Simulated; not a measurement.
# Trimethylgallium (TMGa) (C₃H₉Ga): a spread of methods and bases

How do the results and run time of trimethylgallium (TMGa) (C₃H₉Ga) respond when the settings are drawn wide?

Method: the settings change from run to run; program: unnamed code, Gaussian basis.

## 1. The molecule

The geometry comes from an earlier relaxation with PBE0-D4 in a triple-zeta def2 set; it is a stationary point, not always the lowest conformer.

SMILES `[CH3][Ga]([CH3])[CH3]`, 13 atoms, charge 0, spin multiplicity 1.

Atoms are counted from 1 here; the program's logs count them from 0.

Bond lengths: C1–Ga2 1.976 Å, C1–H5 1.092 Å, C1–H6 1.095 Å, C1–H7 1.092 Å, Ga2–C3 1.976 Å, Ga2–C4 1.976 Å, C3–H8 1.092 Å, C3–H9 1.092 Å, C3–H10 1.095 Å, C4–H11 1.092 Å, C4–H12 1.095 Å, C4–H13 1.092 Å. Angles: Ga2–C1–H5 112.0°, Ga2–C1–H6 109.2°, Ga2–C1–H7 112.1°, H5–C1–H6 107.2°, H5–C1–H7 108.9°, H6–C1–H7 107.2°, C1–Ga2–C3 119.9°, C1–Ga2–C4 120.1°, C3–Ga2–C4 119.9°, Ga2–C3–H8 112.0°, Ga2–C3–H9 112.1°, Ga2–C3–H10 109.2°, H8–C3–H9 108.9°, H8–C3–H10 107.2°, H9–C3–H10 107.2°, Ga2–C4–H11 112.1°, Ga2–C4–H12 109.2°, Ga2–C4–H13 112.0° and more.

## 2. BHLYP/STO-3G

This run has unrestricted orbitals, the search for lower states set to full.

in.yaml reads:

```yaml
crystal:
  periodic: [false, false, false]
  atoms:
    - {symbol: C, position_ang: [-0.387838, 1.662778, -0.989224]}
    - {symbol: Ga, position_ang: [0.034464, -0.013665, -0.032241]}
    - {symbol: C, position_ang: [1.382847, -0.011722, 1.412330]}
    - {symbol: C, position_ang: [-0.955122, -1.670840, -0.455413]}
    - {symbol: H, position_ang: [0.472417, 2.333400, -1.039998]}
    - {symbol: H, position_ang: [-1.180713, 2.194457, -0.451841]}
    - {symbol: H, position_ang: [-0.752705, 1.476914, -2.001428]}
    - {symbol: H, position_ang: [2.158962, 0.738457, 1.247291]}
    - {symbol: H, position_ang: [1.854628, -0.988770, 1.534959]}
    - {symbol: H, position_ang: [0.893665, 0.232950, 2.361514]}
    - {symbol: H, position_ang: [-1.305530, -1.687969, -1.489356]}
    - {symbol: H, position_ang: [-1.839425, -1.736669, 0.187848]}
    - {symbol: H, position_ang: [-0.355150, -2.564119, -0.269543]}
basis:
  gaussian: {orbitals: STO-3G}
magnetization: {spin_polarized: true, initial_magnetization: 0}
hamiltonian: {xc: {name: BHLYP}}
scf: {lower_state_search: full}
output: {forces: true}
```

Started as:

```console
> dft run in.yaml --threads 4 --pin off --events-out ev --progress --plain --max-ram 10444MiB
```

The log of the run:

```text
Functional definition: BHLYP
  name "BHLYP"
  cite "Becke, J. Chem. Phys. 98, 1372 (1993) doi:10.1063/1.464304"
  cite "Becke, Phys. Rev. A 38, 3098 (1988) doi:10.1103/PhysRevA.38.3098"
  cite "Lee, Yang & Parr, Phys. Rev. B 37, 785 (1988) doi:10.1103/PhysRevB.37.785"
  parameter a = 0.5
  exchange = (1 - a)*b88_x + a*exact_x
  correlation = lyp_c
514 factors; integrals over basis functions are off by at most 6.5e-5 eV
mean field evaluation 1: about -54838.3858 eV, gradient 1.8e2 eV
mean field evaluation 2: about -54838.4677 eV, gradient 1.8e2 eV
mean field evaluation 4: about -54905.2806 eV, gradient 1.2e2 eV
mean field evaluation 8: about -54979.9951 eV, gradient 8.2e0 eV
mean field evaluation 16: about -54980.7616 eV, gradient 1.5e-1 eV
mean field evaluation 32: about -54981.6644 eV, gradient 2.2e-2 eV
mean field evaluation 64: about -54981.6636 eV, gradient 3.9e-2 eV
mean field evaluation 96: about -54981.5568 eV, gradient 1.5e0 eV
mean field evaluation 128: about -54969.4627 eV, gradient 1.5e1 eV
mean field evaluation 160: about -54981.4147 eV, gradient 3.2e-1 eV
mean field evaluation 192: about -54981.6655 eV, gradient 5.5e-6 eV
mean field evaluation 224: about -54980.8155 eV, gradient 9.4e-1 eV
mean field evaluation 256: about -54981.6212 eV, gradient 1.2e0 eV
mean field evaluation 288: about -54981.5369 eV, gradient 2.7e0 eV
mean field -54981.66557467 eV, -2020.5389419576 hartree, gradient 2.1e-6 eV, S^2 0.858331; 17 other end points of the search recorded, 0 dependent functions left out
the calculation of the forces begins
reference -54981.66572318 eV, -2020.5389474153 hartree; 29, 29 occupied and 13, 13 virtual orbitals, 514 factors
Total energy: -54981.66572318 eV, -2020.5389474153 hartree
Atom 0 at    -0.387838     1.662778    -0.989224 Å, force    -0.267282    -0.257886     0.651257 eV/Å
Atom 1 at     0.034464    -0.013665    -0.032241 Å, force     0.439778    -0.164402    -0.552774 eV/Å
Atom 2 at     1.382847    -0.011722     1.412330 Å, force    -0.762802     0.149168     0.046456 eV/Å
Atom 3 at    -0.955122    -1.670840    -0.455413 Å, force    -0.127973     0.506312     0.544240 eV/Å
Atom 4 at     0.472417     2.333400    -1.039998 Å, force    -0.105399    -0.197169    -0.051968 eV/Å
Atom 5 at    -1.180713     2.194457    -0.451841 Å, force     0.195584     0.026851    -0.246453 eV/Å
Atom 6 at    -0.752705     1.476914    -2.001428 Å, force     0.182232    -0.008729     0.149562 eV/Å
Atom 7 at     2.158962     0.738457     1.247291 Å, force    -0.112821    -0.178638    -0.070380 eV/Å
Atom 8 at     1.854628    -0.988770     1.534959 Å, force    -0.053257     0.172065    -0.129908 eV/Å
Atom 9 at     0.893665     0.232950     2.361514 Å, force     0.310523    -0.081419    -0.146457 eV/Å
Atom 10 at    -1.305530    -1.687969    -1.489356 Å, force     0.184420    -0.002314     0.145299 eV/Å
Atom 11 at    -1.839425    -1.736669     0.187848 Å, force     0.158691    -0.159547    -0.223254 eV/Å
Atom 12 at    -0.355150    -2.564119    -0.269543 Å, force    -0.041693     0.195708    -0.115619 eV/Å
Dipole moment:    -0.026004     0.007252     0.017900 e Å
```

Run time: 35 s. Hardware: 4 threads of Arm Neoverse V1, shared host.

Largest force 0.779 eV/Å, dipole 0.16 D, ⟨S²⟩ 0.858. The spin excess of 0.86 shows a contaminated determinant.

## 3. rPW86-PBE/aug-pcseg-2

Set apart from the defaults: charge -1, multiplicity 2, restricted open-shell orbitals, D4 dispersion.

Changes to in.yaml since step 2:

```diff
@@ -17,6 +17,6 @@
 basis:
-  gaussian: {orbitals: STO-3G}
-magnetization: {spin_polarized: true, initial_magnetization: 0}
-hamiltonian: {xc: {name: BHLYP}}
-scf: {lower_state_search: full}
+  gaussian: {orbitals: aug-pcseg-2}
+total_charge: -1
+magnetization: {spin_polarized: false, initial_magnetization: 1}
+hamiltonian: {xc: {name: rPW86-PBE}, dispersion: d4}
 output: {forces: true}
```

Same command.

The log of the run:

```text
Functional definition: rPW86-PBE
  name "rPW86-PBE"
  cite "Murray, Lee & Langreth, J. Chem. Theory Comput. 5, 2754 (2009) doi:10.1021/ct900365q"
  cite "Perdew, Burke & Ernzerhof, Phys. Rev. Lett. 77, 3865 (1996) doi:10.1103/PhysRevLett.77.3865"
  parent pbe
  exchange = rpw86_x
  correlation = pbe_c
1609 factors; their error is unknown
mean field evaluation 1: about -55643.6766 eV, gradient 1.0e2 eV
mean field evaluation 2: about -55524.8011 eV, gradient 1.7e2 eV
mean field evaluation 4: about -55667.4890 eV, gradient 2.2e1 eV
mean field evaluation 8: about -55668.4551 eV, gradient 1.5e0 eV
mean field evaluation 16: about -55668.4093 eV, gradient 1.3e-1 eV
mean field evaluation 32: about -55668.4094 eV, gradient 2.2e-4 eV
mean field evaluation 64: about -55668.4066 eV, gradient 4.7e-1 eV
mean field evaluation 96: about -55668.3500 eV, gradient 1.4e-1 eV
mean field evaluation 128: about -55626.0207 eV, gradient 8.9e1 eV
a density is far from that of the atoms, so the factors are made again for it
2460 factors; integrals over basis functions are off by at most 7.6e-4 eV
mean field -55668.40934287 eV, -2045.7763099475 hartree, gradient 6.5e-6 eV, S^2 0.750000; 0 other end points of the search recorded, 0 dependent functions left out
the calculation of the forces begins
reference -55668.40943822 eV, -2045.7763134513 hartree; 30, 29 occupied and 374, 375 virtual orbitals, 2460 factors
Total energy: -55668.71004165 eV, -2045.7873604236 hartree
Atom 0 at    -0.387838     1.662778    -0.989224 Å, force    -0.101070     0.227802    -0.074741 eV/Å
Atom 1 at     0.034464    -0.013665    -0.032241 Å, force     0.343978    -0.111671    -0.332335 eV/Å
Atom 2 at     1.382847    -0.011722     1.412330 Å, force     0.122672     0.015946     0.229050 eV/Å
Atom 3 at    -0.955122    -1.670840    -0.455413 Å, force    -0.173063    -0.194355    -0.006882 eV/Å
Atom 4 at     0.472417     2.333400    -1.039998 Å, force     0.115128     0.051557    -0.007658 eV/Å
Atom 5 at    -1.180713     2.194457    -0.451841 Å, force    -0.186618     0.140821     0.111984 eV/Å
Atom 6 at    -0.752705     1.476914    -2.001428 Å, force    -0.023196    -0.044762    -0.116730 eV/Å
Atom 7 at     2.158962     0.738457     1.247291 Å, force     0.085152     0.079760    -0.048595 eV/Å
Atom 8 at     1.854628    -0.988770     1.534959 Å, force     0.051427    -0.115290    -0.015354 eV/Å
Atom 9 at     0.893665     0.232950     2.361514 Å, force    -0.096807     0.055716     0.233345 eV/Å
Atom 10 at    -1.305530    -1.687969    -1.489356 Å, force    -0.016033     0.012475    -0.126233 eV/Å
Atom 11 at    -1.839425    -1.736669     0.187848 Å, force    -0.213992    -0.033659     0.142018 eV/Å
Atom 12 at    -0.355150    -2.564119    -0.269543 Å, force     0.092423    -0.084340     0.012129 eV/Å
Dipole moment:    -0.121106     0.039270     0.117277 e Å
```

Wall time 7.3 min (4 threads of Arm Neoverse V1, shared host); peak memory 3.2 GiB.

Largest force 0.491 eV/Å.

## 4. HSE06/aug-cc-pVDZ

Changes to in.yaml since step 3:

```diff
@@ -17,6 +17,4 @@
 basis:
-  gaussian: {orbitals: aug-pcseg-2}
-total_charge: -1
-magnetization: {spin_polarized: false, initial_magnetization: 1}
-hamiltonian: {xc: {name: rPW86-PBE}, dispersion: d4}
+  gaussian: {orbitals: aug-cc-pVDZ}
+hamiltonian: {xc: {name: HSE06}}
 output: {forces: true}
```

Launched as before.

The log of the run:

```text
Functional definition: HSE06
  name "HSE06"
  cite "Heyd, Scuseria & Ernzerhof, J. Chem. Phys. 118, 8207 (2003) doi:10.1063/1.1564060"
  cite "Krukau, Vydrov, Izmaylov & Scuseria, J. Chem. Phys. 125, 224106 (2006) doi:10.1063/1.2404663"
  cite "Heyd & Scuseria, J. Chem. Phys. 120, 7274 (2004) doi:10.1063/1.1668634"
  cite "Ernzerhof & Perdew, J. Chem. Phys. 109, 3313 (1998) doi:10.1063/1.476928"
  cite "Perdew, Burke & Ernzerhof, Phys. Rev. Lett. 77, 3865 (1996) doi:10.1103/PhysRevLett.77.3865"
  parent pbe
  parameter a = 0.25
  parameter omega = 0.11/bohr
  # The whole range is PBE's own exchange, as in plane waves. The composition of these papers is wPBEh.
  exchange = pbe_x - a*pbe_x_sr(omega) + a*exact_x_sr(omega)
  correlation = pbe_c
1877 factors; integrals over basis functions are off by at most 1.1e-3 eV
266 factors; integrals over basis functions are off by at most 4.0e-7 eV
mean field evaluation 1: about -55604.9865 eV, gradient 9.0e1 eV
mean field evaluation 2: about -55595.8496 eV, gradient 9.9e1 eV
mean field evaluation 4: about -55624.3043 eV, gradient 1.4e0 eV
mean field evaluation 8: about -55624.3084 eV, gradient 6.6e-3 eV
mean field -55624.30837049 eV, -2044.1556291051 hartree, gradient 9.9e-6 eV, S^2 0.000000; 0 other end points of the search recorded, 0 dependent functions left out
the calculation of the forces begins
reference -55624.30846921 eV, -2044.1556327331 hartree; 29, 29 occupied and 157, 157 virtual orbitals, 1877 factors
Total energy: -55624.30846921 eV, -2044.1556327331 hartree
Atom 0 at    -0.387838     1.662778    -0.989224 Å, force     0.065086    -0.201482     0.096064 eV/Å
Atom 1 at     0.034464    -0.013665    -0.032241 Å, force     0.006299    -0.002021    -0.006426 eV/Å
Atom 2 at     1.382847    -0.011722     1.412330 Å, force    -0.142042    -0.006046    -0.184624 eV/Å
Atom 3 at    -0.955122    -1.670840    -0.455413 Å, force     0.130784     0.189299     0.032843 eV/Å
Atom 4 at     0.472417     2.333400    -1.039998 Å, force     0.180285     0.151278    -0.011313 eV/Å
Atom 5 at    -1.180713     2.194457    -0.451841 Å, force    -0.172408     0.117468     0.115569 eV/Å
Atom 6 at    -0.752705     1.476914    -2.001428 Å, force    -0.082915    -0.032943    -0.217739 eV/Å
Atom 7 at     2.158962     0.738457     1.247291 Å, force     0.168388     0.162232    -0.027096 eV/Å
Atom 8 at     1.854628    -0.988770     1.534959 Å, force     0.103113    -0.208783     0.034578 eV/Å
Atom 9 at     0.893665     0.232950     2.361514 Å, force    -0.104300     0.053175     0.207750 eV/Å
Atom 10 at    -1.305530    -1.687969    -1.489356 Å, force    -0.081732    -0.008644    -0.220585 eV/Å
Atom 11 at    -1.839425    -1.736669     0.187848 Å, force    -0.192839    -0.016452     0.139327 eV/Å
Atom 12 at    -0.355150    -2.564119    -0.269543 Å, force     0.122280    -0.197083     0.041653 eV/Å
Dipole moment:    -0.005201     0.001710     0.005132 e Å
```

Run time: 5.5 s. Hardware: 4 threads of Arm Neoverse V1, shared host; peak memory 0.67 GiB.

Largest force 0.238 eV/Å, dipole 0.04 D.

## 5. SVWN5/ANO-RCC-VTZP

Changes to in.yaml since step 4:

```diff
@@ -17,4 +17,4 @@
 basis:
-  gaussian: {orbitals: aug-cc-pVDZ}
-hamiltonian: {xc: {name: HSE06}}
+  gaussian: {orbitals: ANO-RCC-VTZP}
+hamiltonian: {xc: {name: SVWN5}}
 output: {forces: true}
```

Launched as before.

The log of the run:

```text
Functional definition: SVWN5
  name "SVWN5"
  cite "Dirac, Proc. Camb. Phil. Soc. 26, 376 (1930) doi:10.1017/S0305004100016108"
  cite "Slater, Phys. Rev. 81, 385 (1951) doi:10.1103/PhysRev.81.385"
  cite "Vosko, Wilk & Nusair, Can. J. Phys. 58, 1200 (1980) doi:10.1139/p80-159"
  exchange = slater_x
  correlation = vwn5_c
1612 factors; their error is unknown
mean field evaluation 1: about -56011.8746 eV, gradient 1.2e2 eV
mean field evaluation 2: about -55970.5327 eV, gradient 1.7e2 eV
mean field evaluation 4: about -56039.5985 eV, gradient 1.7e1 eV
mean field evaluation 8: about -56039.9778 eV, gradient 2.5e-1 eV
mean field evaluation 16: about -56039.9779 eV, gradient 2.6e-5 eV
mean field -56039.97788601 eV, -2059.4312020496 hartree, gradient 2.6e-5 eV, S^2 0.000000; 0 other end points of the search recorded, 0 dependent functions left out
the calculation of the forces begins
reference -56039.97795167 eV, -2059.4312044624 hartree; 29, 29 occupied and 230, 230 virtual orbitals, 1612 factors
Total energy: -56039.97795167 eV, -2059.4312044624 hartree
Relativity: scalar
Atom 0 at    -0.387838     1.662778    -0.989224 Å, force     0.151376    -0.539639     0.287622 eV/Å
Atom 1 at     0.034464    -0.013665    -0.032241 Å, force    -0.026640     0.008886     0.026861 eV/Å
Atom 2 at     1.382847    -0.011722     1.412330 Å, force    -0.412019    -0.006897    -0.476314 eV/Å
Atom 3 at    -0.955122    -1.670840    -0.455413 Å, force     0.331380     0.522916     0.116811 eV/Å
Atom 4 at     0.472417     2.333400    -1.039998 Å, force     0.216879     0.116517     0.022163 eV/Å
Atom 5 at    -1.180713     2.194457    -0.451841 Å, force    -0.171466     0.076561     0.150757 eV/Å
Atom 6 at    -0.752705     1.476914    -2.001428 Å, force    -0.082884    -0.093420    -0.213411 eV/Å
Atom 7 at     2.158962     0.738457     1.247291 Å, force     0.143546     0.185716    -0.077315 eV/Å
Atom 8 at     1.854628    -0.988770     1.534959 Å, force     0.069148    -0.237273    -0.006945 eV/Å
Atom 9 at     0.893665     0.232950     2.361514 Å, force    -0.150242     0.056754     0.179313 eV/Å
Atom 10 at    -1.305530    -1.687969    -1.489356 Å, force    -0.062430     0.047064    -0.234769 eV/Å
Atom 11 at    -1.839425    -1.736669     0.187848 Å, force    -0.176635     0.030304     0.160840 eV/Å
Atom 12 at    -0.355150    -2.564119    -0.269543 Å, force     0.169985    -0.167490     0.064385 eV/Å
Dipole moment:    -0.011180     0.003691     0.011133 e Å
```

Wall time 5.5 s (4 threads of Arm Neoverse V1, shared host); peak memory 0.52 GiB.

Largest force 0.630 eV/Å, dipole 0.08 D.

## 6. SVWN5/STO-3G

Options: finite nuclei.

Changes to in.yaml since step 5:

```diff
@@ -17,3 +17,3 @@
 basis:
-  gaussian: {orbitals: ANO-RCC-VTZP}
+  gaussian: {orbitals: STO-3G, nuclear_model: gaussian}
 hamiltonian: {xc: {name: SVWN5}}
```

Same command.

The log of the run:

```text
Functional definition: SVWN5
  name "SVWN5"
  cite "Dirac, Proc. Camb. Phil. Soc. 26, 376 (1930) doi:10.1017/S0305004100016108"
  cite "Slater, Phys. Rev. 81, 385 (1951) doi:10.1103/PhysRev.81.385"
  cite "Vosko, Wilk & Nusair, Can. J. Phys. 58, 1200 (1980) doi:10.1139/p80-159"
  exchange = slater_x
  correlation = vwn5_c
514 factors; integrals over basis functions are off by at most 6.5e-5 eV
mean field evaluation 1: about -53783.0155 eV, gradient 3.5e2 eV
mean field evaluation 2: about -54635.1244 eV, gradient 1.2e2 eV
mean field evaluation 4: about -54015.6151 eV, gradient 3.7e2 eV
mean field evaluation 8: about -54701.0190 eV, gradient 1.5e2 eV
mean field evaluation 16: about -54862.9546 eV, gradient 1.3e-1 eV
mean field evaluation 32: about -54862.9562 eV, gradient 1.9e-5 eV
mean field evaluation 64: about -54862.9553 eV, gradient 1.2e-1 eV
mean field evaluation 96: about -54862.9548 eV, gradient 1.5e-2 eV
mean field evaluation 128: about -54862.9305 eV, gradient 4.2e-1 eV
mean field evaluation 160: about -54862.8808 eV, gradient 1.4e0 eV
mean field evaluation 192: about -54855.4543 eV, gradient 4.9e1 eV
mean field evaluation 224: about -54861.3887 eV, gradient 2.2e1 eV
mean field evaluation 256: about -54862.9373 eV, gradient 2.2e0 eV
mean field evaluation 288: about -54858.4985 eV, gradient 1.6e1 eV
mean field evaluation 320: about -54862.9557 eV, gradient 7.8e-2 eV
mean field -54862.95627835 eV, -2016.1764557821 hartree, gradient 1.2e-6 eV, S^2 0.000000; 17 other end points of the search recorded, 0 dependent functions left out
the calculation of the forces begins
reference -54862.95630495 eV, -2016.1764567595 hartree; 29, 29 occupied and 13, 13 virtual orbitals, 514 factors
Total energy: -54862.95630495 eV, -2016.1764567595 hartree
Atom 0 at    -0.387838     1.662778    -0.989224 Å, force     0.539729    -2.513365     1.573444 eV/Å
Atom 1 at     0.034464    -0.013665    -0.032241 Å, force    -0.064336     0.163945    -0.089442 eV/Å
Atom 2 at     1.382847    -0.011722     1.412330 Å, force    -2.160190    -0.231666    -2.178621 eV/Å
Atom 3 at    -0.955122    -1.670840    -0.455413 Å, force     1.655506     2.465285     0.865787 eV/Å
Atom 4 at     0.472417     2.333400    -1.039998 Å, force     0.270379     0.176521    -0.007855 eV/Å
Atom 5 at    -1.180713     2.194457    -0.451841 Å, force    -0.165850     0.143741     0.077722 eV/Å
Atom 6 at    -0.752705     1.476914    -2.001428 Å, force    -0.101438    -0.089644    -0.294415 eV/Å
Atom 7 at     2.158962     0.738457     1.247291 Å, force     0.177604     0.197458    -0.091064 eV/Å
Atom 8 at     1.854628    -0.988770     1.534959 Å, force     0.202953    -0.215676     0.034401 eV/Å
Atom 9 at     0.893665     0.232950     2.361514 Å, force    -0.136528     0.119101     0.267961 eV/Å
Atom 10 at    -1.305530    -1.687969    -1.489356 Å, force    -0.062373     0.046514    -0.274395 eV/Å
Atom 11 at    -1.839425    -1.736669     0.187848 Å, force    -0.283507     0.006084     0.148795 eV/Å
Atom 12 at    -0.355150    -2.564119    -0.269543 Å, force     0.128051    -0.268299    -0.032318 eV/Å
Dipole moment:    -0.037958     0.021098     0.029796 e Å
```

It took 6 s on 4 threads of Arm Neoverse V1, shared host.

Largest force 3.093 eV/Å, dipole 0.25 D.

## 7. B3LYP5/aug-pcseg-2

Changes to in.yaml since step 6:

```diff
@@ -17,4 +17,4 @@
 basis:
-  gaussian: {orbitals: STO-3G, nuclear_model: gaussian}
-hamiltonian: {xc: {name: SVWN5}}
+  gaussian: {orbitals: aug-pcseg-2}
+hamiltonian: {xc: {name: B3LYP5}}
 output: {forces: true}
```

The command is unchanged.

The log of the run:

```text
Functional definition: B3LYP5
  name "B3LYP5"
  cite "Stephens, Devlin, Chabalowski & Frisch, J. Phys. Chem. 98, 11623 (1994) doi:10.1021/j100096a001"
  cite "Becke, Phys. Rev. A 38, 3098 (1988) doi:10.1103/PhysRevA.38.3098"
  cite "Lee, Yang & Parr, Phys. Rev. B 37, 785 (1988) doi:10.1103/PhysRevB.37.785"
  cite "Vosko, Wilk & Nusair, Can. J. Phys. 58, 1200 (1980) doi:10.1139/p80-159"
  parameter a0 = 0.2
  parameter ax = 0.72
  parameter ac = 0.81
  exchange = (1 - a0 - ax)*slater_x + ax*b88_x + a0*exact_x
  correlation = (1 - ac)*vwn5_c + ac*lyp_c
1630 factors; their error is unknown
mean field evaluation 1: about -55612.1799 eV, gradient 1.0e2 eV
mean field evaluation 2: about -55599.3688 eV, gradient 1.1e2 eV
mean field evaluation 4: about -55634.3398 eV, gradient 2.7e0 eV
mean field evaluation 8: about -55634.3468 eV, gradient 1.5e-2 eV
mean field evaluation 16: about -55634.4633 eV, gradient 5.2e-5 eV
mean field -55634.46334074 eV, -2044.5288173787 hartree, gradient 5.3e-5 eV, S^2 0.000000; 0 other end points of the search recorded, 0 dependent functions left out
the calculation of the forces begins
reference -55634.46370240 eV, -2044.5288306692 hartree; 29, 29 occupied and 375, 375 virtual orbitals, 1630 factors
Total energy: -55634.46370240 eV, -2044.5288306692 hartree
Atom 0 at    -0.387838     1.662778    -0.989224 Å, force    -0.055694     0.224413    -0.129011 eV/Å
Atom 1 at     0.034464    -0.013665    -0.032241 Å, force     0.005916    -0.001768    -0.005819 eV/Å
Atom 2 at     1.382847    -0.011722     1.412330 Å, force     0.181416     0.000017     0.192876 eV/Å
Atom 3 at    -0.955122    -1.670840    -0.455413 Å, force    -0.131818    -0.222348    -0.057537 eV/Å
Atom 4 at     0.472417     2.333400    -1.039998 Å, force    -0.041419    -0.024210    -0.005796 eV/Å
Atom 5 at    -1.180713     2.194457    -0.451841 Å, force     0.028168    -0.014560    -0.023158 eV/Å
Atom 6 at    -0.752705     1.476914    -2.001428 Å, force     0.018377     0.017461     0.041238 eV/Å
Atom 7 at     2.158962     0.738457     1.247291 Å, force    -0.027322    -0.037676     0.013262 eV/Å
Atom 8 at     1.854628    -0.988770     1.534959 Å, force    -0.012606     0.046776    -0.000674 eV/Å
Atom 9 at     0.893665     0.232950     2.361514 Å, force     0.022597    -0.009133    -0.030882 eV/Å
Atom 10 at    -1.305530    -1.687969    -1.489356 Å, force     0.014319    -0.009386     0.045374 eV/Å
Atom 11 at    -1.839425    -1.736669     0.187848 Å, force     0.029824    -0.002799    -0.025409 eV/Å
Atom 12 at    -0.355150    -2.564119    -0.269543 Å, force    -0.031758     0.033214    -0.014466 eV/Å
Dipole moment:    -0.004251     0.001388     0.004110 e Å
```

Run time: 13 s. Hardware: 4 threads of Arm Neoverse V1, shared host; peak memory 1.8 GiB.

Largest force 0.265 eV/Å, dipole 0.03 D.

(Part 1 of 2 ends here.)
